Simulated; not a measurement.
# HfB: response to strain

HfB is deformed so: xy engineering shear strain of -1.5 %. What stress and forces result, by LAPW, PAW and all-electron datasets made for the crystal?

Method: DFT PBE, scalar-relativistic.

### 1 The system as given

The structure is cubic, space group Fm-3m (No. 225). The conventional cell has a = 4.620 Å, b = 4.620 Å, c = 4.620 Å, α = 90.00°, β = 90.00°, γ = 90.00°. Hf (site symmetry m-3m) has 6 B at 2.31 Å as nearest neighbours. Around B (site symmetry m-3m) lie 6 Hf at 2.31 Å.

Structure file:

```cif
data_structure
_symmetry_space_group_name_H-M 'P 1'
_symmetry_Int_Tables_number 1
_cell_length_a 3.2668
_cell_length_b 3.2668
_cell_length_c 3.2668
_cell_angle_alpha 60.000
_cell_angle_beta 60.000
_cell_angle_gamma 60.000
_cell_volume 24.65
loop_
_atom_site_label
_atom_site_type_symbol
_atom_site_fract_x
_atom_site_fract_y
_atom_site_fract_z
_atom_site_occupancy
Hf1 Hf 0.50000 0.50000 0.50000 1
B1 B 0.00000 0.00000 0.00000 1
```

Atoms are numbered in the order of the input: Hf1, B2.

### 2 After the deformation

Space group Fm-3m before, Immm after.

### 3 All-electron LAPW

File input.yaml:

```yaml
crystal:
  lattice:
    - [-0.017325, 2.31, 2.31]
    - [2.31, -0.017325, 2.31]
    - [2.292675, 2.292675, 0.0]
  atoms:
    - { symbol: Hf, position: [0.5, 0.5, 0.5] }
    - { symbol: B, position: [0.0, 0.0, 0.0] }
kpoints:
  mp_grid: { grid: [12, 12, 12] }
scf:
  occupations: { method: fermi_dirac, width: 0.03 }
hamiltonian:
  xc: pbe
  pseudopotentials: { kind: all_electron, lapw: { basis_error: 0.0005 } }
output:
  forces: true
  stress: true
  eigenvalues: true
```

What it wrote, shortened:

```text
LAPW: plane waves up to 8.977 Å⁻¹, error target 5.0e-4 eV per atom; small_component_spin mean_spin; B in spheres of 0.908 Å, 5 of its electrons in bands, Dirac shells []; Hf in spheres of 1.402 Å, 42 of its electrons in bands, Dirac shells []
[...]
Pseudopotentials: kind: all_electron
Pseudopotential: Hf, LAPW, valence charge 42, Koelling and Harmon's equation, gaussian nucleus
Pseudopotential: B, LAPW, valence charge 5, Koelling and Harmon's equation, gaussian nucleus
Functional definition: PBE
[...]
Crystal: 2 atoms, lattice volume = 24.651 Å³
Basis set: ecut = 307.02367936382575 eV, 307 PW (Γ), exchange–correlation at level 2
Bands: 29, of which v1, the nominal top of the filled ones, is band 24 counted from 1 (23 counted from 0)
Symmetry: 8 space group operations
Space group: Immm (ITA 71), of the structure as read, at distance tolerance 2.9e-5 Å
k-points: 280 of 1728
[...]
SCF iter   1: F=—  HF=-410927.882717 eV  |F-HF|=—  |Δ(HF+E_count)|=         —  Δρ=7.88e-2  dr2=2.14e0  ethr=4.56e-3  ⟨swp⟩=2.0  Hψ=49310  notcnv=0
[...]
the basis was enlarged: its passes take 1.1 MiB over the memory plan, 1 of 1 planned eigensolver slots
[...]
SCF iter   9: F=-410926.971084 eV  HF=-410926.971084 eV  |F-HF|=1.07e-8  |Δ(HF+E_count)|=   7.64e-8  Δρ=1.05e-5  dr2=2.27e-8  ethr=8.86e-10  ⟨swp⟩=2.9  Hψ=23947  notcnv=0
[...]
SCF converged after 9 iterations
Free energy (F): -410926.971084 eV
[...]
E sigma→0 (E₀):  -410926.970148 eV
Entropy (-TS):   -0.001872 eV (-0.936 meV/atom)
Fermi energy:    20.064407 eV
[...]
--- Forces (eV/Å), atoms counted from 1 ---
  atom   1  Hf     0.00000000     0.00000000     0.00000000
  atom   2  B      0.00000000     0.00000000    -0.00000000
[...]
--- Stress (GPa, compression-positive) ---
       29.906755       1.202428       0.000000
        1.202428      29.906755      -0.000000
        0.000000      -0.000000      29.909240
  P = ⅓ Tr σ = 29.9076 GPa (299.076 kbar)
--- Band table (eV; the first three rows and the last of 280) ---
[...]
```

Wall time 31 s (1 thread, shared host).

Read from it: pressure 29.91 GPa; no gap.

### 4 PAW with frozen cores

Edit input.yaml of step 3 so:

```diff
@@ -14,3 +14,3 @@
   xc: pbe
-  pseudopotentials: { kind: all_electron, lapw: { basis_error: 0.0005 } }
+  pseudopotentials: { kind: paw }
 output:
@@ -19 +19,2 @@
   eigenvalues: true
+  efg: { contact_densities: true }
```

What it wrote, shortened:

```text
Hf: output.efg is read without spin–orbit coupling, which moves field gradients at and beside such atoms by some per cent and up to a factor of two; PAW files take it under magnetization.noncollinear and magnetization.spin_orbit
[...]
Pseudopotentials: kind: paw
Pseudopotential: Hf, paw, valence charge 26, recommended cutoff 420 eV (normal)
Pseudopotential: B, paw, valence charge 3, recommended cutoff 420 eV (normal)
[... 1 set-up line as earlier in the session ...]
[...]
Crystal: 2 atoms, lattice volume = 24.651 Å³
Basis set: ecut = 420 eV, 519 PW (Γ), exchange–correlation on 48×48×48 points (8 copies of the dense FFT grid, shifted against one another)
Bands: 19, of which v1, the nominal top of the filled ones, is band 15 counted from 1 (14 counted from 0)
[... 2 set-up lines as earlier in the session ...]
k-points: 280 of 1728
[...]
  atom   1  Hf     0.00000000     0.00000000     0.00000000
  atom   2  B      0.00000000     0.00000000    -0.00000000
[...]
--- Stress (GPa, compression-positive) ---
       29.875418       1.200730       0.000000
        1.200730      29.875418      -0.000000
        0.000000      -0.000000      29.877607
  P = ⅓ Tr σ = 29.8761 GPa (298.761 kbar)
--- PAW observables at the nuclei: V_zz in 10²¹ V/m², potentials from the cell's mean, atoms counted from 1 ---
  atom   1  Hf V_zz =    +0.677876   η = 0.7600   by run symmetry: allowed
            electrostatic potential = -14185.408343 V   contact ρ = 7528614.841974 e/Å³
  atom   2  B  V_zz =    +0.046242   η = 0.7103   by run symmetry: allowed
            electrostatic potential = -338.134155 V   contact ρ = 488.831506 e/Å³
--- Band table (eV; the first three rows and the last of 280) ---
  k-point 0: bands = ["-40.2225", "-8.7357", "-8.7230", "-8.7116", "9.7895", "9.7905", "9.7912", "9.7921", "9.8805", "9.8821", "9.8838", "10.0937", "21.7151", "21.8240", "21.9456", "23.6371", "23.6968", "23.7621", "23.8478"]
[...]
```

Run time: 4.9 s. Hardware: 1 thread, shared host.

Read from it: pressure 29.88 GPa; no gap; Vzz Hf1 0.68 (η = 0.76), B2 0.05 (η = 0.71) (10²¹ V/m²).

### 5 All-electron PAW on datasets made for the crystal

Edit input.yaml of step 4 so:

```diff
@@ -14,3 +14,3 @@
   xc: pbe
-  pseudopotentials: { kind: paw }
+  pseudopotentials: { kind: all_electron, datasets: crystal }
 output:
```

What it wrote, shortened:

```text
[...]
Hf: output.efg is read without spin–orbit coupling, which moves field gradients at and beside such atoms by some per cent and up to a factor of two; PAW files take it under magnetization.noncollinear and magnetization.spin_orbit
[...]
[... 1 set-up line as earlier in the session ...]
Pseudopotential: Hf, paw, valence charge 26, recommended cutoff 400 eV (normal), Koelling and Harmon's equation, gaussian nucleus
Pseudopotential: B, paw, valence charge 3, recommended cutoff 400 eV (normal), Koelling and Harmon's equation, gaussian nucleus
[... 1 set-up line as earlier in the session ...]
[...]
Crystal: 2 atoms, lattice volume = 24.651 Å³
Basis set: ecut = 400 eV, 459 PW (Γ), exchange–correlation on 48×48×48 points (8 copies of the dense FFT grid, shifted against one another)
Bands: 19, of which v1, the nominal top of the filled ones, is band 15 counted from 1 (14 counted from 0)
[... 1 set-up line as earlier in the session ...]
[...]
  atom   1  Hf     0.00000000     0.00000000    -0.00000000
  atom   2  B      0.00000000     0.00000000    -0.00000000
[...]
--- Stress (GPa, compression-positive) ---
       29.906783       1.202465       0.000000
        1.202465      29.906783      -0.000000
        0.000000      -0.000000      29.909338
  P = ⅓ Tr σ = 29.9076 GPa (299.076 kbar)
--- PAW observables at the nuclei: V_zz in 10²¹ V/m², potentials from the cell's mean, atoms counted from 1 ---
  atom   1  Hf V_zz =    +0.689504   η = 0.7592   by run symmetry: allowed
            electrostatic potential = -14185.432902 V   contact ρ = 7525210.308782 e/Å³
  atom   2  B  V_zz =    +0.046749   η = 0.7122   by run symmetry: allowed
            electrostatic potential = -338.077745 V   contact ρ = 488.862082 e/Å³
--- Band table (eV; the first three rows and the last of 280) ---
  k-point 0: bands = ["-39.8410", "-8.3519", "-8.3393", "-8.3279", "10.1775", "10.1785", "10.1792", "10.1801", "10.2686", "10.2701", "10.2717", "10.4778", "22.0979", "22.2068", "22.3284", "24.0258", "24.0861"]
[...]
```

Wall time 20 s (1 thread, shared host).

Result: pressure 29.91 GPa; no gap; Vzz Hf1 0.69 (η = 0.76), B2 0.05 (η = 0.71) (10²¹ V/m²).

### 6 Side by side

Stress (GPa, compression positive):

```csv
method,xx,yy,zz,yz,xz,xy
LAPW,29.91,29.91,29.91,0.00,0.00,1.20
PAW,29.88,29.88,29.88,0.00,0.00,1.20
crystal datasets,29.91,29.91,29.91,0.00,0.00,1.20
```

```
          method  pressure (GPa)  Vzz Hf1 (10²¹ V/m²)  Vzz B2 (10²¹ V/m²)  SCF cycles, all passes   time
            LAPW           29.91                    –                   –                       9   31 s
             PAW           29.88                 0.68                0.05                       7  4.9 s
crystal datasets           29.91                 0.69                0.05                      10   20 s
```

### 7 Summary of results

| quantity | value |
| --- | --- |
| pressure | LAPW 29.91, PAW 29.88, crystal datasets 29.91 GPa |
| largest shear or deviatoric stress (LAPW) | 1.20 GPa |

What this shows: The largest part of the stress beyond the pressure is 1.20 GPa in size, in the xy component; the atoms are carried along and not relaxed. No run of the undeformed cell stands beside it, so the pressure holds what the given cell had before the change. PAW: stress within 0.03 GPa of LAPW. Crystal datasets: stress within 0.01 GPa of LAPW. Spin-orbit coupling is left out, though the cell holds Hf; in elements this heavy it can shift bands and gaps by tenths of an eV.
